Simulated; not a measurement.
**C8H16O: single points with varied inputs**

Aim: run C8H16O under a spread of inputs, and see what each costs and gives.

Program: an electronic-structure code, Gaussian basis. Level of theory: the settings change from run to run. These are calculated values, not measurements.

## (1) The geometry

An earlier PBE0-D4 in a triple-zeta def2 set relaxation fixed the geometry.

SMILES `CCCCCCCC=O`, 25 atoms, charge 0, spin multiplicity 1.

Atoms are counted from 1 here; the program's logs count them from 0.

Bond lengths: C1–C2 1.519 Å, C1–H10 1.092 Å, C1–H11 1.094 Å, C1–H12 1.094 Å, C2–C3 1.520 Å, C2–H13 1.096 Å, C2–H14 1.096 Å, C3–C4 1.520 Å, C3–H15 1.097 Å, C3–H16 1.097 Å, C4–C5 1.520 Å, C4–H17 1.098 Å, C4–H18 1.095 Å, C5–C6 1.523 Å, C5–H19 1.096 Å, C5–H20 1.097 Å, C6–C7 1.526 Å, C6–H21 1.093 Å and more. Angles: C2–C1–H10 111.6°, C2–C1–H11 111.1°, C2–C1–H12 111.1°, H10–C1–H11 107.7°, H10–C1–H12 107.7°, H11–C1–H12 107.5°, C1–C2–C3 113.0°, C1–C2–H13 109.7°, C1–C2–H14 109.7°, C3–C2–H13 109.2°, C3–C2–H14 109.1°, H13–C2–H14 106.0°, C2–C3–C4 113.4°, C2–C3–H15 109.3°, C2–C3–H16 109.4°, C4–C3–H15 109.2°, C4–C3–H16 109.4°, H15–C3–H16 105.9° and more.

## (2) wB97X/def2-mTZVPP

This run has atoms shaken by 0.03 Å, a grid of angular degree 47.

File in.yaml:

```yaml
crystal:
  periodic: [false, false, false]
  atoms:
    - {symbol: C, position_ang: [-1.924326, -2.872295, -1.852892]}
    - {symbol: C, position_ang: [-0.749611, -2.105669, -1.219374]}
    - {symbol: C, position_ang: [-1.081150, -0.684199, -0.836580]}
    - {symbol: C, position_ang: [0.066141, 0.093515, -0.240889]}
    - {symbol: C, position_ang: [-0.294842, 1.522561, 0.095078]}
    - {symbol: C, position_ang: [0.863624, 2.313179, 0.670169]}
    - {symbol: C, position_ang: [1.359383, 1.896609, 2.022841]}
    - {symbol: C, position_ang: [2.258521, 0.744059, 2.002927]}
    - {symbol: O, position_ang: [2.219410, -0.195690, 2.755522]}
    - {symbol: H, position_ang: [-1.585592, -3.875020, -2.042668]}
    - {symbol: H, position_ang: [-2.233014, -2.423127, -2.751951]}
    - {symbol: H, position_ang: [-2.774300, -2.902108, -1.160000]}
    - {symbol: H, position_ang: [0.135761, -2.123099, -1.888672]}
    - {symbol: H, position_ang: [-0.412222, -2.563054, -0.315189]}
    - {symbol: H, position_ang: [-1.918634, -0.637212, -0.182649]}
    - {symbol: H, position_ang: [-1.420270, -0.187337, -1.784218]}
    - {symbol: H, position_ang: [0.885631, 0.137582, -0.922514]}
    - {symbol: H, position_ang: [0.394524, -0.438745, 0.639816]}
    - {symbol: H, position_ang: [-0.641414, 1.981801, -0.820408]}
    - {symbol: H, position_ang: [-1.088656, 1.514672, 0.798835]}
    - {symbol: H, position_ang: [0.506510, 3.405972, 0.723038]}
    - {symbol: H, position_ang: [1.721520, 2.400970, -0.067037]}
    - {symbol: H, position_ang: [2.025821, 2.775639, 2.435469]}
    - {symbol: H, position_ang: [0.548071, 1.735669, 2.729031]}
    - {symbol: H, position_ang: [2.997351, 0.656899, 1.197657]}
basis:
  gaussian: {orbitals: def2-mTZVPP, final_grid: {core_spheres: 20, valence_spheres: 16, degree: 47}}
hamiltonian: {xc: {name: wB97X}}
```

Run with:

```bash
> dft run in.yaml --threads 4 --pin off --events-out ev --progress --plain --max-ram 41984MiB --backend cpu
```

Output:

```text
Functional definition: wB97X
  name "wB97X"
  cite "Chai & Head-Gordon, J. Chem. Phys. 128, 084106 (2008) doi:10.1063/1.2834918"
  cite "Becke, J. Chem. Phys. 107, 8554 (1997) doi:10.1063/1.475007"
  parameter omega = 0.3/bohr
  parameter cx = 0.157706
  parameter cx1 = 0.726479
  parameter cx2 = 1.04760
  parameter cx3 = -5.70635
  parameter cx4 = 13.2794
  parameter css1 = -4.33879
  parameter css2 = 18.2308
  parameter css3 = -31.7430
  parameter css4 = 17.2901
  parameter cos1 = 2.37031
  parameter cos2 = -11.3995
  parameter cos3 = 6.58405
  parameter cos4 = -3.78132
  # The coefficients of nought are those of the uniform gas.
  exchange = spin_sum(e_x_unif_sr(omega)*poly(b97_u_x, 1 - cx, cx1, cx2, cx3, cx4)) + cx*exact_x_sr(omega)
      + exact_x_lr(omega)
  correlation = spin_sum(e_c_pw_same_spin*poly(b97_u_same, 1, css1, css2, css3, css4))
      + integral(e_c_pw_opposite_spin*poly(b97_u_opposite, 1, cos1, cos2, cos3, cos4))
2551 factors; their error is unknown
561 factors; integrals over basis functions are off by at most 8.7e-6 eV
mean field evaluation 1: about -10595.7310 eV, gradient 6.6e1 eV
mean field evaluation 2: about -10597.6775 eV, gradient 6.4e1 eV
mean field evaluation 4: about -10604.8550 eV, gradient 3.1e0 eV
mean field evaluation 8: about -10604.8658 eV, gradient 1.8e-1 eV
mean field evaluation 16: about -10604.8201 eV, gradient 3.3e-4 eV
mean field -10604.82010780 eV, -389.7199507565 hartree, gradient 3.2e-5 eV, S^2 0.000000; 0 other end points of the search recorded, 0 dependent functions left out
reference -10604.82006890 eV, -389.7199493268 hartree; 36, 36 occupied and 220, 220 virtual orbitals, 2551 factors
Total energy: -10604.82006890 eV, -389.7199493268 hartree
```

Run time: 7 s. Hardware: 4 threads of AMD EPYC 7R13, shared host.

## (3) B3LYP/def2-TZVPP

This run has unrestricted orbitals, high accuracy, the search for lower states set to light.

File in.yaml:

```yaml
crystal:
  periodic: [false, false, false]
  atoms:
    - {symbol: C, position_ang: [-1.882037, -2.882506, -1.831320]}
    - {symbol: C, position_ang: [-0.725834, -2.122689, -1.205211]}
    - {symbol: C, position_ang: [-1.074669, -0.682512, -0.868536]}
    - {symbol: C, position_ang: [0.075080, 0.085026, -0.237574]}
    - {symbol: C, position_ang: [-0.286745, 1.522975, 0.098143]}
    - {symbol: C, position_ang: [0.858057, 2.363116, 0.648967]}
    - {symbol: C, position_ang: [1.372937, 1.920574, 2.015991]}
    - {symbol: C, position_ang: [2.257956, 0.710195, 1.988180]}
    - {symbol: O, position_ang: [2.236802, -0.180650, 2.792483]}
    - {symbol: H, position_ang: [-1.606737, -3.913504, -2.064670]}
    - {symbol: H, position_ang: [-2.208911, -2.407369, -2.760732]}
    - {symbol: H, position_ang: [-2.743313, -2.913233, -1.157923]}
    - {symbol: H, position_ang: [0.134434, -2.134974, -1.884655]}
    - {symbol: H, position_ang: [-0.397269, -2.635300, -0.293952]}
    - {symbol: H, position_ang: [-1.935609, -0.668060, -0.188293]}
    - {symbol: H, position_ang: [-1.401881, -0.164963, -1.779341]}
    - {symbol: H, position_ang: [0.934048, 0.076233, -0.920980]}
    - {symbol: H, position_ang: [0.396712, -0.446656, 0.664575]}
    - {symbol: H, position_ang: [-0.670235, 2.009798, -0.805842]}
    - {symbol: H, position_ang: [-1.114750, 1.529506, 0.817707]}
    - {symbol: H, position_ang: [0.528419, 3.402853, 0.725795]}
    - {symbol: H, position_ang: [1.690480, 2.363971, -0.066400]}
    - {symbol: H, position_ang: [2.003079, 2.720396, 2.430151]}
    - {symbol: H, position_ang: [0.562015, 1.749457, 2.728725]}
    - {symbol: H, position_ang: [2.997987, 0.698327, 1.154685]}
basis:
  gaussian: {orbitals: def2-TZVPP}
magnetization: {spin_polarized: true, initial_magnetization: 0}
hamiltonian: {xc: {name: B3LYP}}
accuracy: high
scf: {lower_state_search: light}
output: {forces: true}
```

Run with:

```bash
> dft run in.yaml --threads 4 --pin off --events-out ev --progress --plain --max-ram 41984MiB --backend cuda --devices 0, --max-vram 37GiB
```

Output, cut to the lines that bear on the results:

```text
Functional definition: B3LYP
  name "B3LYP"
  cite "Stephens, Devlin, Chabalowski & Frisch, J. Phys. Chem. 98, 11623 (1994) doi:10.1021/j100096a001"
  cite "Becke, Phys. Rev. A 38, 3098 (1988) doi:10.1103/PhysRevA.38.3098"
  cite "Lee, Yang & Parr, Phys. Rev. B 37, 785 (1988) doi:10.1103/PhysRevB.37.785"
  cite "Vosko, Wilk & Nusair, Can. J. Phys. 58, 1200 (1980) doi:10.1139/p80-159"
[...]
9216 factors; integrals over basis functions are off by at most 1.5e-7 eV
[...]
mean field -10608.89315971 eV, -389.8696326533 hartree, gradient 7.5e-8 eV, S^2 0.000000; 0 other end points of the search recorded, 0 dependent functions left out
[...]
reference -10608.89322403 eV, -389.8696350169 hartree; 36, 36 occupied and 467, 467 virtual orbitals, 9216 factors
Total energy: -10608.89322403 eV, -389.8696350169 hartree
[...]
Atom 15 at    -1.401881    -0.164963    -1.779341 Å, force     0.009689    -0.025819     0.043930 eV/Å
Atom 16 at     0.934048     0.076233    -0.920980 Å, force    -0.042982    -0.002710     0.033471 eV/Å
Atom 17 at     0.396712    -0.446656     0.664575 Å, force    -0.024405     0.030925    -0.072219 eV/Å
Atom 18 at    -0.670235     2.009798    -0.805842 Å, force     0.011614    -0.015847     0.046839 eV/Å
Atom 19 at    -1.114750     1.529506     0.817707 Å, force     0.032998     0.009627    -0.039992 eV/Å
Atom 20 at     0.528419     3.402853     0.725795 Å, force     0.022367    -0.041591    -0.008752 eV/Å
Atom 21 at     1.690480     2.363971    -0.066400 Å, force    -0.045136     0.019933     0.034605 eV/Å
Atom 22 at     2.003079     2.720396     2.430151 Å, force    -0.035383    -0.025492    -0.007457 eV/Å
Atom 23 at     0.562015     1.749457     2.728725 Å, force     0.045498     0.021311    -0.029537 eV/Å
Atom 24 at     2.997987     0.698327     1.154685 Å, force    -0.020894    -0.005972     0.051735 eV/Å
Dipole moment:    -0.113435     0.457176    -0.360126 e Å
```

Wall time 15 s (1 × H100 (card shared with other runs) with 4 threads of AMD EPYC 7R13, shared host); peak host memory 2.5 GiB.

Largest force 0.315 eV/Å, dipole 2.85 D, ⟨S²⟩ 0.000.

## (4) RPA/def2-SVP

Options: unrestricted orbitals, coordinates scaled by 1.12.

File in.yaml:

```yaml
crystal:
  periodic: [false, false, false]
  atoms:
    - {symbol: C, position_ang: [-2.107881, -3.228406, -2.051079]}
    - {symbol: C, position_ang: [-0.812934, -2.377411, -1.349836]}
    - {symbol: C, position_ang: [-1.203630, -0.764413, -0.972761]}
    - {symbol: C, position_ang: [0.084090, 0.095229, -0.266083]}
    - {symbol: C, position_ang: [-0.321154, 1.705732, 0.109920]}
    - {symbol: C, position_ang: [0.961024, 2.646690, 0.726843]}
    - {symbol: C, position_ang: [1.537689, 2.151043, 2.257909]}
    - {symbol: C, position_ang: [2.528911, 0.795418, 2.226761]}
    - {symbol: O, position_ang: [2.505218, -0.202328, 3.127581]}
    - {symbol: H, position_ang: [-1.799545, -4.383125, -2.312430]}
    - {symbol: H, position_ang: [-2.473980, -2.696253, -3.092019]}
    - {symbol: H, position_ang: [-3.072511, -3.262821, -1.296874]}
    - {symbol: H, position_ang: [0.150566, -2.391171, -2.110814]}
    - {symbol: H, position_ang: [-0.444941, -2.951536, -0.329226]}
    - {symbol: H, position_ang: [-2.167882, -0.748227, -0.210888]}
    - {symbol: H, position_ang: [-1.570106, -0.184758, -1.992862]}
    - {symbol: H, position_ang: [1.046134, 0.085381, -1.031498]}
    - {symbol: H, position_ang: [0.444317, -0.500254, 0.744324]}
    - {symbol: H, position_ang: [-0.750663, 2.250974, -0.902543]}
    - {symbol: H, position_ang: [-1.248520, 1.713046, 0.915832]}
    - {symbol: H, position_ang: [0.591830, 3.811196, 0.812890]}
    - {symbol: H, position_ang: [1.893337, 2.647647, -0.074368]}
    - {symbol: H, position_ang: [2.243449, 3.046844, 2.721769]}
    - {symbol: H, position_ang: [0.629457, 1.959392, 3.056172]}
    - {symbol: H, position_ang: [3.357745, 0.782126, 1.293247]}
basis:
  gaussian: {orbitals: def2-SVP}
magnetization: {spin_polarized: true, initial_magnetization: 0}
hamiltonian: {xc: {name: HF}}
correlation: {method: rpa}
```

Run with:

```bash
> dft run in.yaml --threads 4 --pin off --events-out ev --progress --plain --max-ram 41984MiB --backend cpu
```

Output:

```text
Functional definition: HF
  name "HF"
  cite "Fock, Z. Phys. 61, 126 (1930) doi:10.1007/BF01340294"
  parent pbe
  exchange = exact_x
  correlation = 0
2138 factors; integrals over basis functions are off by at most 1.2e-3 eV
mean field evaluation 1: about -10511.9702 eV, gradient 3.3e1 eV
mean field evaluation 2: about -10512.1470 eV, gradient 3.3e1 eV
mean field evaluation 4: about -10518.2274 eV, gradient 5.2e0 eV
mean field evaluation 8: about -10518.4233 eV, gradient 1.9e-1 eV
mean field evaluation 16: about -10518.4980 eV, gradient 1.2e0 eV
mean field evaluation 32: about -10518.4319 eV, gradient 4.4e0 eV
mean field -10518.57038415 eV, -386.5503318743 hartree, gradient 2.5e-6 eV, S^2 0.388056; 2 other end points of the search recorded, 0 dependent functions left out
9 core orbitals not correlated: weight in the atoms' cores, before any rotation towards them, 1.000 or more for the frozen orbitals, at most 0.000 for the correlated occupied ones
reference -10518.57038415 eV, -386.5503318743 hartree; 27, 27 occupied and 170, 170 virtual orbitals, 2138 factors
Total energy: -10560.99021784 eV, -388.1092320093 hartree
```

It took 11 s on 4 threads of AMD EPYC 7R13, shared host.

⟨S²⟩ 0.388. The spin excess of 0.39 shows a contaminated determinant.

## (5) wB97M-V/6-31G

File in.yaml:

```yaml
crystal:
  periodic: [false, false, false]
  atoms:
    - {symbol: C, position_ang: [-1.882037, -2.882506, -1.831320]}
    - {symbol: C, position_ang: [-0.725834, -2.122689, -1.205211]}
    - {symbol: C, position_ang: [-1.074669, -0.682512, -0.868536]}
    - {symbol: C, position_ang: [0.075080, 0.085026, -0.237574]}
    - {symbol: C, position_ang: [-0.286745, 1.522975, 0.098143]}
    - {symbol: C, position_ang: [0.858057, 2.363116, 0.648967]}
    - {symbol: C, position_ang: [1.372937, 1.920574, 2.015991]}
    - {symbol: C, position_ang: [2.257956, 0.710195, 1.988180]}
    - {symbol: O, position_ang: [2.236802, -0.180650, 2.792483]}
    - {symbol: H, position_ang: [-1.606737, -3.913504, -2.064670]}
    - {symbol: H, position_ang: [-2.208911, -2.407369, -2.760732]}
    - {symbol: H, position_ang: [-2.743313, -2.913233, -1.157923]}
    - {symbol: H, position_ang: [0.134434, -2.134974, -1.884655]}
    - {symbol: H, position_ang: [-0.397269, -2.635300, -0.293952]}
    - {symbol: H, position_ang: [-1.935609, -0.668060, -0.188293]}
    - {symbol: H, position_ang: [-1.401881, -0.164963, -1.779341]}
    - {symbol: H, position_ang: [0.934048, 0.076233, -0.920980]}
    - {symbol: H, position_ang: [0.396712, -0.446656, 0.664575]}
    - {symbol: H, position_ang: [-0.670235, 2.009798, -0.805842]}
    - {symbol: H, position_ang: [-1.114750, 1.529506, 0.817707]}
    - {symbol: H, position_ang: [0.528419, 3.402853, 0.725795]}
    - {symbol: H, position_ang: [1.690480, 2.363971, -0.066400]}
    - {symbol: H, position_ang: [2.003079, 2.720396, 2.430151]}
    - {symbol: H, position_ang: [0.562015, 1.749457, 2.728725]}
    - {symbol: H, position_ang: [2.997987, 0.698327, 1.154685]}
basis:
  gaussian: {orbitals: 6-31G}
hamiltonian: {xc: {name: wB97M-V}}
output: {forces: true}
```

The command is unchanged.

Output:

```text
Functional definition: wB97M-V
  name "wB97M-V"
  cite "Mardirossian & Head-Gordon, J. Chem. Phys. 144, 214110 (2016) doi:10.1063/1.4952647"
  cite "Becke, J. Chem. Phys. 107, 8554 (1997) doi:10.1063/1.475007"
  cite "Vydrov & Van Voorhis, J. Chem. Phys. 133, 244103 (2010) doi:10.1063/1.3521275"
  # Of w^i u^j: cxij and so on, Table III.
  parameter omega = 0.3/bohr
  parameter cx = 0.15
  parameter cx01 = 1.007
  parameter cx10 = 0.259
  parameter css00 = 0.443
  parameter css04 = -1.437
  parameter css10 = -4.535
  parameter css20 = -3.390
  parameter css43 = 4.278
  parameter cos00 = 1.000
  parameter cos10 = 1.358
  parameter cos20 = 2.924
  parameter cos21 = -8.812
  parameter cos60 = -1.390
  parameter cos61 = 9.142
  parameter b = 6.0
  parameter c = 0.01
  gx(w, u) = 1 - cx + cx01*u + cx10*w
  gss(w, u) = css00 + css04*u^4 + css10*w + css20*w^2 + css43*w^4*u^3
  gos(w, u) = cos00 + cos10*w + (cos20 + cos21*u)*w^2 + (cos60 + cos61*u)*w^6
  exchange = spin_sum(e_x_unif_sr(omega)*gx(b97_w, b97_u_x)) + cx*exact_x_sr(omega) + exact_x_lr(omega)
  correlation = spin_sum(e_c_pw_mod_same_spin*gss(b97_w, b97_u_same))
      + integral(e_c_pw_mod_opposite_spin*gos(b97_w_opposite, b97_u_opposite)) + vv10(b, c)
1603 factors; integrals over basis functions are off by at most 1.9e-4 eV
543 factors; integrals over basis functions are off by at most 4.0e-6 eV
mean field evaluation 1: about -10588.7967 eV, gradient 5.5e1 eV
mean field evaluation 2: about -10589.2812 eV, gradient 5.9e1 eV
mean field evaluation 4: about -10595.6047 eV, gradient 2.4e0 eV
mean field evaluation 8: about -10595.9242 eV, gradient 1.4e-1 eV
mean field evaluation 16: about -10595.9243 eV, gradient 1.1e-4 eV
mean field -10595.92426623 eV, -389.3930346085 hartree, gradient 4.9e-5 eV, S^2 0.000000; 0 other end points of the search recorded, 0 dependent functions left out
the calculation of the forces begins
reference -10595.92430954 eV, -389.3930362002 hartree; 36, 36 occupied and 77, 77 virtual orbitals, 1603 factors
Total energy: -10595.92430954 eV, -389.3930362002 hartree
Atom 0 at    -1.882037    -2.882506    -1.831320 Å, force    -0.240759    -0.159776    -0.130323 eV/Å
Atom 1 at    -0.725834    -2.122689    -1.205211 Å, force     0.313435    -0.159566     0.051150 eV/Å
Atom 2 at    -1.074669    -0.682512    -0.868536 Å, force    -0.331885     0.148628    -0.067343 eV/Å
Atom 3 at     0.075080     0.085026    -0.237574 Å, force     0.329094    -0.136017     0.070952 eV/Å
Atom 4 at    -0.286745     1.522975     0.098143 Å, force    -0.307815     0.153221    -0.038716 eV/Å
Atom 5 at     0.858057     2.363116     0.648967 Å, force     0.131362     0.215853    -0.083977 eV/Å
Atom 6 at     1.372937     1.920574     2.015991 Å, force     0.095035     0.120236     0.277992 eV/Å
Atom 7 at     2.257956     0.710195     1.988180 Å, force     0.307765     1.754597    -2.046913 eV/Å
Atom 8 at     2.236802    -0.180650     2.792483 Å, force    -0.080363    -2.098386     1.924756 eV/Å
Atom 9 at    -1.606737    -3.913504    -2.064670 Å, force     0.023603    -0.088160    -0.019725 eV/Å
Atom 10 at    -2.208911    -2.407369    -2.760732 Å, force    -0.025452     0.049776    -0.088137 eV/Å
Atom 11 at    -2.743313    -2.913233    -1.157923 Å, force    -0.078560    -0.000176     0.069079 eV/Å
Atom 12 at     0.134434    -2.134974    -1.884655 Å, force     0.094842     0.002688    -0.073998 eV/Å
Atom 13 at    -0.397269    -2.635300    -0.293952 Å, force     0.034779    -0.053997     0.103428 eV/Å
Atom 14 at    -1.935609    -0.668060    -0.188293 Å, force    -0.100835    -0.001465     0.083595 eV/Å
Atom 15 at    -1.401881    -0.164963    -1.779341 Å, force    -0.032882     0.059218    -0.110248 eV/Å
Atom 16 at     0.934048     0.076233    -0.920980 Å, force     0.110938    -0.000864    -0.085438 eV/Å
Atom 17 at     0.396712    -0.446656     0.664575 Å, force     0.032611    -0.076705     0.121960 eV/Å
Atom 18 at    -0.670235     2.009798    -0.805842 Å, force    -0.049960     0.043109    -0.112985 eV/Å
Atom 19 at    -1.114750     1.529506     0.817707 Å, force    -0.090486    -0.005866     0.089654 eV/Å
Atom 20 at     0.528419     3.402853     0.725795 Å, force    -0.034487     0.106802     0.001520 eV/Å
Atom 21 at     1.690480     2.363971    -0.066400 Å, force     0.095627    -0.011951    -0.094557 eV/Å
Atom 22 at     2.003079     2.720396     2.430151 Å, force    -0.009306     0.132810     0.065714 eV/Å
Atom 23 at     0.562015     1.749457     2.728725 Å, force    -0.098201    -0.024812     0.038020 eV/Å
Atom 24 at     2.997987     0.698327     1.154685 Å, force    -0.088099     0.030803     0.054539 eV/Å
Dipole moment:    -0.102610     0.468322    -0.359682 e Å
```

It took 8.5 s on 4 threads of AMD EPYC 7R13, shared host.

Largest force 2.849 eV/Å, dipole 2.88 D.

## (6) SPW92/aug-cc-pVDZ

This run has charge -1, multiplicity 2, a grid of angular degree 47, a point charge of 0.50 e beside it, the search for lower states set to full.

Edit in.yaml of step 5 so:

```diff
@@ -29,4 +29,7 @@
 basis:
-  gaussian: {orbitals: 6-31G}
-hamiltonian: {xc: {name: wB97M-V}}
+  gaussian: {orbitals: aug-cc-pVDZ, final_grid: {core_spheres: 20, valence_spheres: 16, degree: 47}, point_charges: [{charge: 0.50, position_ang: [7.225, 0.354, -0.383]}]}
+total_charge: -1
+magnetization: {spin_polarized: true, initial_magnetization: 1}
+hamiltonian: {xc: {name: SPW92}}
+scf: {lower_state_search: full}
 output: {forces: true}
```

Run with:

```bash
> dft run in.yaml --threads 4 --pin off --events-out ev --progress --plain --max-ram 41984MiB --backend cuda --devices 0, --max-vram 37GiB
```

Output, cut to the lines that bear on the results:

```text
Functional definition: SPW92
  name "SPW92"
  cite "Dirac, Proc. Camb. Phil. Soc. 26, 376 (1930) doi:10.1017/S0305004100016108"
  cite "Slater, Phys. Rev. 81, 385 (1951) doi:10.1103/PhysRev.81.385"
  cite "Perdew & Wang, Phys. Rev. B 45, 13244 (1992) doi:10.1103/PhysRevB.45.13244"
[...]
3063 factors; their error is unknown
[...]
mean field -10510.82912495 eV, -386.2658458462 hartree, gradient 1.9e-5 eV, S^2 0.750106; 10 other end points of the search recorded, 0 dependent functions left out
[...]
reference -10510.82924402 eV, -386.2658502218 hartree; 37, 36 occupied and 314, 315 virtual orbitals, 3063 factors
Total energy: -10510.82924402 eV, -386.2658502218 hartree
Atom 0 at    -1.882037    -2.882506    -1.831320 Å, force     0.499288     0.324027     0.280936 eV/Å
Atom 1 at    -0.725834    -2.122689    -1.205211 Å, force    -0.639771     0.302870    -0.133749 eV/Å
[...]
Atom 15 at    -1.401881    -0.164963    -1.779341 Å, force    -0.167841     0.264316    -0.468979 eV/Å
Atom 16 at     0.934048     0.076233    -0.920980 Å, force     0.451886    -0.009944    -0.276084 eV/Å
Atom 17 at     0.396712    -0.446656     0.664575 Å, force     0.236617    -0.226932     0.478575 eV/Å
Atom 18 at    -0.670235     2.009798    -0.805842 Å, force    -0.187715     0.219410    -0.491616 eV/Å
Atom 19 at    -1.114750     1.529506     0.817707 Å, force    -0.428779    -0.016721     0.383996 eV/Å
Atom 20 at     0.528419     3.402853     0.725795 Å, force    -0.194249     0.526219     0.018171 eV/Å
Atom 21 at     1.690480     2.363971    -0.066400 Å, force     0.465734    -0.065407    -0.318672 eV/Å
Atom 22 at     2.003079     2.720396     2.430151 Å, force     0.257002     0.384003     0.158070 eV/Å
Atom 23 at     0.562015     1.749457     2.728725 Å, force    -0.466275    -0.112872     0.385035 eV/Å
Atom 24 at     2.997987     0.698327     1.154685 Å, force     0.742433    -0.043191    -0.490894 eV/Å
Dipole moment:    -4.562508    -0.127588    -0.308462 e Å
```

Wall time 17 s (1 × H100 (card shared with other runs) with 4 threads of AMD EPYC 7R13, shared host).

Largest force 1.985 eV/Å, ⟨S²⟩ 0.750.

(Continued in part 2 of 2.)
